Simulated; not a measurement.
**Ta: a line through a two-coordinate scan**

Aim: follow the energy of Ta (Fm-3m, No. 225; 4 atoms in the cell) along one coordinate, slide along a2, with the other held at slide along a1 = 0.083.

Program: an electronic-structure code. Level of theory: DFT PBE, scalar-relativistic, plane waves, PAW. These are calculated values, not measurements.

1 further run of the same task is left out (it didn't finish). Runs told in other sessions of the task aren't counted.

## (1) The starting structure

It takes space group Fm-3m (No. 225, cubic). Conventional cell: a = 4.223 Å, b = 4.223 Å, c = 4.223 Å, α = 90.00°, β = 90.00°, γ = 90.00°. Ta (site symmetry m-3m) has 12 Ta at 2.99 Å in its first shell of neighbours.

Coordinates:

```
Ta
1.0
     0.00000    2.11155    2.11155
     2.11155    0.00000    2.11155
     2.11155    2.11155    0.00000
Ta
1
Direct
  0.00000 0.00000 0.00000
```

It is the result of an earlier relaxation at this level (volume 18.83 Å³/atom; gap on the mesh: none (metal)).

## (2) The scan

Gamma surface: rigid slide across a plane, one fault a cell; the plane is (0 0 1) of the conventional cell.

First coordinate, slide along a1: 12 values from 0.000 to 0.917, periodic. Second coordinate, slide along a2: 12 values from 0.000 to 0.917, periodic.

Nothing else is relaxed (rigid halves, spacing across the cut fixed). Energies count from the perfect crystal. Points are written as (first, second).

The two vectors of the plane (Å): (-2.112, -2.112, 0.000); (2.112, -2.112, 0.000).

## (3) Point (1/12, 1/12) of the map's two axes

input.yaml

```yaml
crystal:
  lattice:
    - [-2.1115483479, -2.1115483479, 0.0]
    - [2.1115483479, -2.1115483479, 0.0]
    - [0.0, -0.3519247246, 8.4461933917]
  atoms:
    - { symbol: Ta, position: [-0.0729166667, -0.0729166667, 0.875] }
    - { symbol: Ta, position: [0.4895833333, 0.4895833333, 0.125] }
    - { symbol: Ta, position: [-0.03125, -0.03125, 0.375] }
    - { symbol: Ta, position: [0.4479166667, 0.4479166667, 0.625] }
basis:
  ecutwfc: 420
kpoints:
  mp_grid: { grid: [15, 15, 5] }
hamiltonian:
  xc: pbe
  pseudopotentials: { kind: paw, paw: { folder: soft_1 } }
scf:
  occupations: { method: gaussian, width: 0.15 }
output:
  forces: true
  stress: true
  eigenvalues: true
```

Run with:

```
$ dft run input.yaml --threads 2 --pin off --max-ram 4096MiB --backend cpu --events-out ev --progress --plain --runs-dir out
```

Log (excerpt; [...] marks lines left out):

```text
Warning: RAYON_NUM_THREADS=2 ignored (pool sized by the plan → 2); use --threads N
[...]
Pseudopotentials: kind: paw
Pseudopotential: Ta, paw, valence charge 13, recommended cutoff 420 eV (normal), <dir>
Functional definition: PBE
[...]
Crystal: 4 atoms, lattice volume = 75.317 Å³
Basis set: ecut = 420 eV, 1419 PW (Γ), exchange–correlation on 40×40×120 points (8 copies of the dense FFT grid, shifted against one another)
Bands: 32, of which v1, the nominal top of the filled ones, is band 26 counted from 1 (25 counted from 0)
Symmetry: 4 space group operations
Space group: C2/m (ITA 12), of the structure as read, at distance tolerance 4.2e-5 Å
k-points: 304 of 1125
[...]
SCF iter   1: F=—  HF=-39732.418255 eV  |F-HF|=—  |Δ(HF+E_count)|=         —  Δρ=4.60e-2  dr2=1.65e0  ethr=3.10e-3  ⟨swp⟩=4.1  Hψ=32065  notcnv=0
[...]
SCF iter   7: F=-39731.891104 eV  HF=-39731.891104 eV  |F-HF|=3.57e-9  |Δ(HF+E_count)|=   1.24e-8  Δρ=2.80e-6  dr2=7.85e-9  ethr=1.92e-10  ⟨swp⟩=6.8  Hψ=38698  notcnv=0
[...]
SCF converged after 7 iterations
Free energy (F): -39731.891104 eV
[...]
E sigma→0 (E₀):  -39731.860607 eV
Entropy (-TS):   -0.060994 eV (-15.249 meV/atom)
Fermi energy:    17.942888 eV
[...]
--- Forces (eV/Å), atoms counted from 1 ---
  atom   1  Ta     0.00000000    -0.71606860    -0.11012773
  atom   2  Ta     0.00000000     0.71606860     0.11012773
  atom   3  Ta     0.00000000    -0.09723487     0.02153548
  atom   4  Ta     0.00000000     0.09723487    -0.02153548
[...]
--- Stress (GPa, compression-positive) ---
       -0.800964       0.000000       0.000000
        0.000000       0.456951       2.376287
        0.000000       2.376287       1.458959
  P = ⅓ Tr σ = 0.3716 GPa (3.716 kbar)
--- Band table (eV; the first three rows and the last of 304) ---
[...]
```

It took 28 s on 2 threads of Arm Neoverse N1, shared host; peak memory 0.7 GiB.

That is 12 meV/Å² from the zero.

## (4) Point (1/12, 2/12) of the map's two axes

input.yaml

```yaml
crystal:
  lattice:
    - [-2.1115483479, -2.1115483479, 0.0]
    - [2.1115483479, -2.1115483479, 0.0]
    - [0.1759623623, -0.527887087, 8.4461933917]
  atoms:
    - { symbol: Ta, position: [-0.0729166667, -0.1458333333, 0.875] }
    - { symbol: Ta, position: [0.4895833333, 0.4791666667, 0.125] }
    - { symbol: Ta, position: [-0.03125, -0.0625, 0.375] }
    - { symbol: Ta, position: [0.4479166667, 0.3958333333, 0.625] }
basis:
  ecutwfc: 420
kpoints:
  mp_grid: { grid: [15, 15, 5] }
hamiltonian:
  xc: pbe
  pseudopotentials: { kind: paw, paw: { folder: soft_1 } }
scf:
  occupations: { method: gaussian, width: 0.15 }
output:
  forces: true
  stress: true
  eigenvalues: true
```

Run with:

```
$ dft run input.yaml --threads 2 --pin off --max-ram 4096MiB --backend cpu --events-out ev --progress --plain --runs-dir out
```

Log (excerpt; [...] marks lines left out):

```text
Warning: RAYON_NUM_THREADS=2 ignored (pool sized by the plan → 2); use --threads N
[...]
Pseudopotentials: kind: paw
Pseudopotential: Ta, paw, valence charge 13, recommended cutoff 420 eV (normal), <dir>
Functional definition: PBE
[...]
Crystal: 4 atoms, lattice volume = 75.317 Å³
Basis set: ecut = 420 eV, 1425 PW (Γ), exchange–correlation on 40×40×120 points (8 copies of the dense FFT grid, shifted against one another)
Bands: 32, of which v1, the nominal top of the filled ones, is band 26 counted from 1 (25 counted from 0)
Symmetry: 2 space group operations
Space group: P-1 (ITA 2), of the structure as read, at distance tolerance 4.2e-5 Å
k-points: 563 of 1125
[...]
SCF iter   1: F=—  HF=-39732.252655 eV  |F-HF|=—  |Δ(HF+E_count)|=         —  Δρ=4.60e-2  dr2=1.80e0  ethr=3.10e-3  ⟨swp⟩=4.1  Hψ=59172  notcnv=0
[...]
SCF iter   7: F=-39731.732735 eV  HF=-39731.732736 eV  |F-HF|=2.32e-8  |Δ(HF+E_count)|=   2.99e-7  Δρ=4.86e-6  dr2=3.77e-8  ethr=1.92e-10  ⟨swp⟩=5.7  Hψ=74265  notcnv=0
[...]
SCF converged after 7 iterations
Free energy (F): -39731.732735 eV
[...]
E sigma→0 (E₀):  -39731.703025 eV
Entropy (-TS):   -0.059421 eV (-14.855 meV/atom)
Fermi energy:    17.940521 eV
[...]
--- Forces (eV/Å), atoms counted from 1 ---
  atom   1  Ta     0.21811940    -1.09963295    -0.35976065
  atom   2  Ta    -0.21811940     1.09963295     0.35976065
  atom   3  Ta     0.04197389    -0.14878186     0.04510872
  atom   4  Ta    -0.04197389     0.14878186    -0.04510872
[...]
--- Stress (GPa, compression-positive) ---
       -1.022001       0.225955      -0.839226
        0.225955       0.043193       3.223077
       -0.839226       3.223077       3.673177
  P = ⅓ Tr σ = 0.8981 GPa (8.981 kbar)
--- Band table (eV; the first three rows and the last of 563) ---
[...]
```

It took 52 s on 2 threads of Arm Neoverse N1, shared host; peak memory 1 GiB.

That is 30 meV/Å² from the zero.

## (5) Grid point (1/12, 3/12) of the map's two axes

input.yaml

```yaml
crystal:
  lattice:
    - [-2.1115483479, -2.1115483479, 0.0]
    - [2.1115483479, -2.1115483479, 0.0]
    - [0.3519247246, -0.7038494493, 8.4461933917]
  atoms:
    - { symbol: Ta, position: [-0.0729166667, -0.21875, 0.875] }
    - { symbol: Ta, position: [0.4895833333, 0.46875, 0.125] }
    - { symbol: Ta, position: [-0.03125, -0.09375, 0.375] }
    - { symbol: Ta, position: [0.4479166667, 0.34375, 0.625] }
basis:
  ecutwfc: 420
kpoints:
  mp_grid: { grid: [15, 15, 5] }
hamiltonian:
  xc: pbe
  pseudopotentials: { kind: paw, paw: { folder: soft_1 } }
scf:
  occupations: { method: gaussian, width: 0.15 }
output:
  forces: true
  stress: true
  eigenvalues: true
```

Run with:

```
$ dft run input.yaml --threads 2 --pin off --max-ram 4096MiB --backend cpu --events-out ev --progress --plain --runs-dir out
```

Log (excerpt; [...] marks lines left out):

```text
Warning: RAYON_NUM_THREADS=2 ignored (pool sized by the plan → 2); use --threads N
[...]
Pseudopotentials: kind: paw
Pseudopotential: Ta, paw, valence charge 13, recommended cutoff 420 eV (normal), <dir>
Functional definition: PBE
[...]
Crystal: 4 atoms, lattice volume = 75.317 Å³
Basis set: ecut = 420 eV, 1431 PW (Γ), exchange–correlation on 40×40×120 points (8 copies of the dense FFT grid, shifted against one another)
Bands: 32, of which v1, the nominal top of the filled ones, is band 26 counted from 1 (25 counted from 0)
Symmetry: 2 space group operations
Space group: P-1 (ITA 2), of the structure as read, at distance tolerance 4.2e-5 Å
k-points: 563 of 1125
[...]
SCF iter   1: F=—  HF=-39732.003312 eV  |F-HF|=—  |Δ(HF+E_count)|=         —  Δρ=4.64e-2  dr2=2.02e0  ethr=3.10e-3  ⟨swp⟩=4.1  Hψ=59215  notcnv=0
[...]
SCF iter   7: F=-39731.480313 eV  HF=-39731.480313 eV  |F-HF|=1.82e-8  |Δ(HF+E_count)|=   6.74e-7  Δρ=6.93e-6  dr2=4.36e-8  ethr=1.92e-10  ⟨swp⟩=6.3  Hψ=77857  notcnv=0
[...]
SCF converged after 7 iterations
Free energy (F): -39731.480313 eV
[...]
E sigma→0 (E₀):  -39731.451297 eV
Entropy (-TS):   -0.058032 eV (-14.508 meV/atom)
Fermi energy:    17.948090 eV
[...]
--- Forces (eV/Å), atoms counted from 1 ---
  atom   1  Ta     0.44221579    -1.39347795    -0.86034778
  atom   2  Ta    -0.44221579     1.39347795     0.86034778
  atom   3  Ta     0.02758427    -0.18770798     0.12201627
  atom   4  Ta    -0.02758427     0.18770798    -0.12201627
[...]
--- Stress (GPa, compression-positive) ---
       -0.871774       1.353565      -2.204723
        1.353565      -0.387883       3.976857
       -2.204723       3.976857       7.059433
  P = ⅓ Tr σ = 1.9333 GPa (19.333 kbar)
--- Band table (eV; the first three rows and the last of 563) ---
[...]
```

It took 55 s on 2 threads of Arm Neoverse N1, shared host; peak memory 1 GiB.

That is 58 meV/Å² from the zero.

## (6) The run at (1/12, 4/12) of the map's two axes

input.yaml

```yaml
crystal:
  lattice:
    - [-2.1115483479, -2.1115483479, 0.0]
    - [2.1115483479, -2.1115483479, 0.0]
    - [0.527887087, -0.8798118116, 8.4461933917]
  atoms:
    - { symbol: Ta, position: [-0.0729166667, -0.2916666667, 0.875] }
    - { symbol: Ta, position: [0.4895833333, 0.4583333333, 0.125] }
    - { symbol: Ta, position: [-0.03125, -0.125, 0.375] }
    - { symbol: Ta, position: [0.4479166667, 0.2916666667, 0.625] }
basis:
  ecutwfc: 420
kpoints:
  mp_grid: { grid: [15, 15, 5] }
hamiltonian:
  xc: pbe
  pseudopotentials: { kind: paw, paw: { folder: soft_1 } }
scf:
  occupations: { method: gaussian, width: 0.15 }
output:
  forces: true
  stress: true
  eigenvalues: true
```

Run with:

```
$ dft run input.yaml --threads 2 --pin off --max-ram 4096MiB --backend cpu --events-out ev --progress --plain --runs-dir out
```

Log (excerpt; [...] marks lines left out):

```text
Warning: RAYON_NUM_THREADS=2 ignored (pool sized by the plan → 2); use --threads N
[...]
Pseudopotentials: kind: paw
Pseudopotential: Ta, paw, valence charge 13, recommended cutoff 420 eV (normal), <dir>
Functional definition: PBE
[...]
Crystal: 4 atoms, lattice volume = 75.317 Å³
Basis set: ecut = 420 eV, 1425 PW (Γ), exchange–correlation on 40×40×120 points (8 copies of the dense FFT grid, shifted against one another)
Bands: 32, of which v1, the nominal top of the filled ones, is band 26 counted from 1 (25 counted from 0)
Symmetry: 2 space group operations
Space group: P-1 (ITA 2), of the structure as read, at distance tolerance 4.2e-5 Å
k-points: 563 of 1125
[...]
SCF iter   1: F=—  HF=-39731.706940 eV  |F-HF|=—  |Δ(HF+E_count)|=         —  Δρ=4.73e-2  dr2=2.20e0  ethr=3.10e-3  ⟨swp⟩=4.1  Hψ=59296  notcnv=0
[...]
SCF iter   7: F=-39731.172443 eV  HF=-39731.172443 eV  |F-HF|=4.56e-8  |Δ(HF+E_count)|=   7.03e-7  Δρ=8.20e-6  dr2=7.48e-8  ethr=1.92e-10  ⟨swp⟩=6.5  Hψ=77787  notcnv=0
[...]
SCF converged after 7 iterations
Free energy (F): -39731.172443 eV
[...]
E sigma→0 (E₀):  -39731.144624 eV
Entropy (-TS):   -0.055638 eV (-13.909 meV/atom)
Fermi energy:    17.964242 eV
[...]
--- Forces (eV/Å), atoms counted from 1 ---
  atom   1  Ta     0.44608341    -1.43256001    -1.55512675
  atom   2  Ta    -0.44608341     1.43256001     1.55512675
  atom   3  Ta    -0.02770244    -0.21259380     0.16307624
  atom   4  Ta     0.02770244     0.21259380    -0.16307624
[...]
--- Stress (GPa, compression-positive) ---
       -0.398802       2.935255      -2.975442
        2.935255      -0.404855       3.681663
       -2.975442       3.681663      10.355095
  P = ⅓ Tr σ = 3.1838 GPa (31.838 kbar)
--- Band table (eV; the first three rows and the last of 563) ---
[...]
```

Run time: 54 s. Hardware: 2 threads of Arm Neoverse N1, shared host; peak memory 1 GiB.

Energy on the map's scale: 93 meV/Å².

## (7) Grid point (1/12, 6/12) of the map's two axes

input.yaml

```yaml
crystal:
  lattice:
    - [-2.1115483479, -2.1115483479, 0.0]
    - [2.1115483479, -2.1115483479, 0.0]
    - [0.8798118116, -1.2317365363, 8.4461933917]
  atoms:
    - { symbol: Ta, position: [-0.0729166667, -0.4375, 0.875] }
    - { symbol: Ta, position: [0.4895833333, 0.4375, 0.125] }
    - { symbol: Ta, position: [-0.03125, -0.1875, 0.375] }
    - { symbol: Ta, position: [0.4479166667, 0.1875, 0.625] }
basis:
  ecutwfc: 420
kpoints:
  mp_grid: { grid: [15, 15, 5] }
hamiltonian:
  xc: pbe
  pseudopotentials: { kind: paw, paw: { folder: soft_1 } }
scf:
  occupations: { method: gaussian, width: 0.15 }
output:
  forces: true
  stress: true
  eigenvalues: true
```

Run with:

```
$ dft run input.yaml --threads 2 --pin off --max-ram 4096MiB --backend cpu --events-out ev --progress --plain --runs-dir out
```

Log (excerpt; [...] marks lines left out):

```text
Warning: crystal.symmetry: narrowed to the stabiliser of the k-point mesh — unitary ops 4 → 2; excluded 2 operations that carry a point of the 15×15×5 mesh (shift [0, 0, 0]) off the mesh (the run samples exactly the mesh kpoints.mp_grid names, as under crystal.symmetry.detect: false, and [...]
Warning: RAYON_NUM_THREADS=2 ignored (pool sized by the plan → 2); use --threads N
[...]
Pseudopotentials: kind: paw
Pseudopotential: Ta, paw, valence charge 13, recommended cutoff 420 eV (normal), <dir>
Functional definition: PBE
[...]
Crystal: 4 atoms, lattice volume = 75.317 Å³
Basis set: ecut = 420 eV, 1423 PW (Γ), exchange–correlation on 40×40×120 points (8 copies of the dense FFT grid, shifted against one another)
Bands: 32, of which v1, the nominal top of the filled ones, is band 26 counted from 1 (25 counted from 0)
Symmetry: 2 space group operations
k-points: 563 of 1125
[...]
SCF iter   1: F=—  HF=-39731.353921 eV  |F-HF|=—  |Δ(HF+E_count)|=         —  Δρ=4.85e-2  dr2=2.24e0  ethr=3.10e-3  ⟨swp⟩=4.1  Hψ=59329  notcnv=0
[...]
SCF iter   8: F=-39730.800879 eV  HF=-39730.800879 eV  |F-HF|=3.58e-9  |Δ(HF+E_count)|=   6.75e-9  Δρ=1.87e-6  dr2=5.56e-9  ethr=1.92e-10  ⟨swp⟩=6.8  Hψ=64251  notcnv=0
[...]
SCF converged after 8 iterations
Free energy (F): -39730.800879 eV
[...]
E sigma→0 (E₀):  -39730.776876 eV
Entropy (-TS):   -0.048006 eV (-12.001 meV/atom)
Fermi energy:    17.987359 eV
[...]
--- Forces (eV/Å), atoms counted from 1 ---
  atom   1  Ta    -0.55772895    -0.55832622    -2.51606148
  atom   2  Ta     0.55772895     0.55832622     2.51606148
  atom   3  Ta    -0.17213114    -0.17190244     0.21503256
  atom   4  Ta     0.17213114     0.17190244    -0.21503256
[...]
--- Stress (GPa, compression-positive) ---
        0.133180       5.007296      -0.021258
        5.007296       0.130545      -0.031874
       -0.021258      -0.031874      14.288385
  P = ⅓ Tr σ = 4.8507 GPa (48.507 kbar)
--- Band table (eV; the first three rows and the last of 563) ---
[...]
```

It took 55 s on 2 threads of Arm Neoverse N1, shared host; peak memory 1 GiB.

That is 135 meV/Å² from the zero.

## (8) Changing settings: xc rpbe, ecutwfc left out

Changes to input.yaml since step 7:

```diff
@@ -10,4 +10,2 @@
     - { symbol: Ta, position: [0.4479166667, 0.1875, 0.625] }
-basis:
-  ecutwfc: 420
 kpoints:
@@ -15,3 +13,3 @@
 hamiltonian:
-  xc: pbe
+  xc: rpbe
   pseudopotentials: { kind: paw, paw: { folder: soft_1 } }
@@ -21,3 +19,3 @@
   forces: true
+  eigenvalues: true
   stress: true
-  eigenvalues: true
```

Run with:

```
$ dft run input.yaml --threads 2 --pin off --max-ram 4096MiB --backend cpu --events-out ev --progress --plain --runs-dir out
```

Log (excerpt; [...] marks lines left out):

```text
Warning: crystal.symmetry: narrowed to the stabiliser of the k-point mesh — unitary ops 4 → 2; excluded 2 operations that carry a point of the 15×15×5 mesh (shift [0, 0, 0]) off the mesh (the run samples exactly the mesh kpoints.mp_grid names, as under crystal.symmetry.detect: false, and [...]
Warning: RAYON_NUM_THREADS=2 ignored (pool sized by the plan → 2); use --threads N
[...]
Pseudopotentials: kind: paw
Pseudopotential: Ta, paw, valence charge 13, recommended cutoff 420 eV (normal), <dir>
Functional definition: RPBE
[...]
Crystal: 4 atoms, lattice volume = 75.317 Å³
Basis set: ecut = 420 eV, 1423 PW (Γ), exchange–correlation on 40×40×120 points (8 copies of the dense FFT grid, shifted against one another)
Bands: 32, of which v1, the nominal top of the filled ones, is band 26 counted from 1 (25 counted from 0)
Symmetry: 2 space group operations
k-points: 563 of 1125
[...]
SCF iter   1: F=—  HF=-39781.653513 eV  |F-HF|=—  |Δ(HF+E_count)|=         —  Δρ=4.86e-2  dr2=2.22e0  ethr=3.10e-3  ⟨swp⟩=4.1  Hψ=59239  notcnv=0
[...]
SCF iter   8: F=-39781.149080 eV  HF=-39781.149080 eV  |F-HF|=4.43e-9  |Δ(HF+E_count)|=   4.31e-9  Δρ=2.08e-6  dr2=7.03e-9  ethr=1.92e-10  ⟨swp⟩=6.8  Hψ=64086  notcnv=0
[...]
SCF converged after 8 iterations
Free energy (F): -39781.149080 eV
[...]
E sigma→0 (E₀):  -39781.125268 eV
Entropy (-TS):   -0.047624 eV (-11.906 meV/atom)
Fermi energy:    18.084558 eV
[...]
--- Forces (eV/Å), atoms counted from 1 ---
  atom   1  Ta    -0.57453860    -0.57513875    -2.57441853
  atom   2  Ta     0.57453860     0.57513875     2.57441853
  atom   3  Ta    -0.17171090    -0.17160612     0.22221035
  atom   4  Ta     0.17171090     0.17160612    -0.22221035
[...]
--- Stress (GPa, compression-positive) ---
        3.277475       5.157296       0.063956
        5.157296       3.276801       0.054385
        0.063956       0.054385      17.823176
  P = ⅓ Tr σ = 8.1258 GPa (81.258 kbar)
--- Band table (eV; the first three rows and the last of 563) ---
[...]
```

Run time: 58 s. Hardware: 2 threads of Arm Neoverse N1, shared host; peak memory 1 GiB.

| run | ending | energy change | pressure (GPa) | gap (eV) | force (eV/Å) | cycles | time |
| --- | --- | --- | --- | --- | --- | --- | --- |
| step 7 | converged | - | 4.9 | 0.00 | 2.64 | 8 | 55 s |
| variant | converged | not comparable | 8.1 | 0.00 | 2.70 | 8 | 58 s |

Total energies don't compare across a change of functional; the pressure goes from 4.9 to 8.1 GPa and the largest force goes from 2.64 to 2.70 eV/Å. At this fixed cell a higher pressure means that this functional prefers a larger volume than the reference.

## (9) What came out

```
slide along a2  step  energy (meV/Å²)  slope (meV/Å² per unit fraction)  pressure (GPa)  largest force on an atom (eV/Å)
         0.000     –                6                                 0            0.21                             0.43
         0.083     3               12                               153            0.37                             0.72
         0.167     4               30                               276            0.90                             1.18
         0.250     5               58                               395            1.93                             1.70
         0.333     6               93                               410            3.18                             2.16
         0.417     –              122                               274            4.34                             2.50
         0.500     7              135                                 0            4.85                             2.64
         0.583     –              122                              −274            4.34                             2.50
         0.667     –               93                              −410            3.18                             2.16
         0.750     –               58                              −395            1.93                             1.70
         0.833     –               30                              −276            0.90                             1.18
         0.917     –               12                              −153            0.37                             0.72
```

Energies count from the perfect crystal. Rows without a step come from runs not printed here or follow by symmetry. Slopes come from the forces (and the stress, where the cell changes), not from differences of energies.

| run | outcome |
| --- | --- |
| step 8, run with xc rpbe, ecutwfc left out (against step 7) | converged; the pressure goes from 4.9 to 8.1 GPa; the largest force goes from 2.64 to 2.70 eV/Å |

What this shows: Of the points computed the energy is lowest at 0.000, 6 meV/Å² from the zero. The highest point computed, at 0.500, lies 129 meV/Å² above the lowest. This is one cut through a surface in two coordinates; the map's lowest point lies off it. A rigid map gives upper bounds: relaxing the other coordinates can only lower a point. Spin-orbit coupling is left out for Ta.
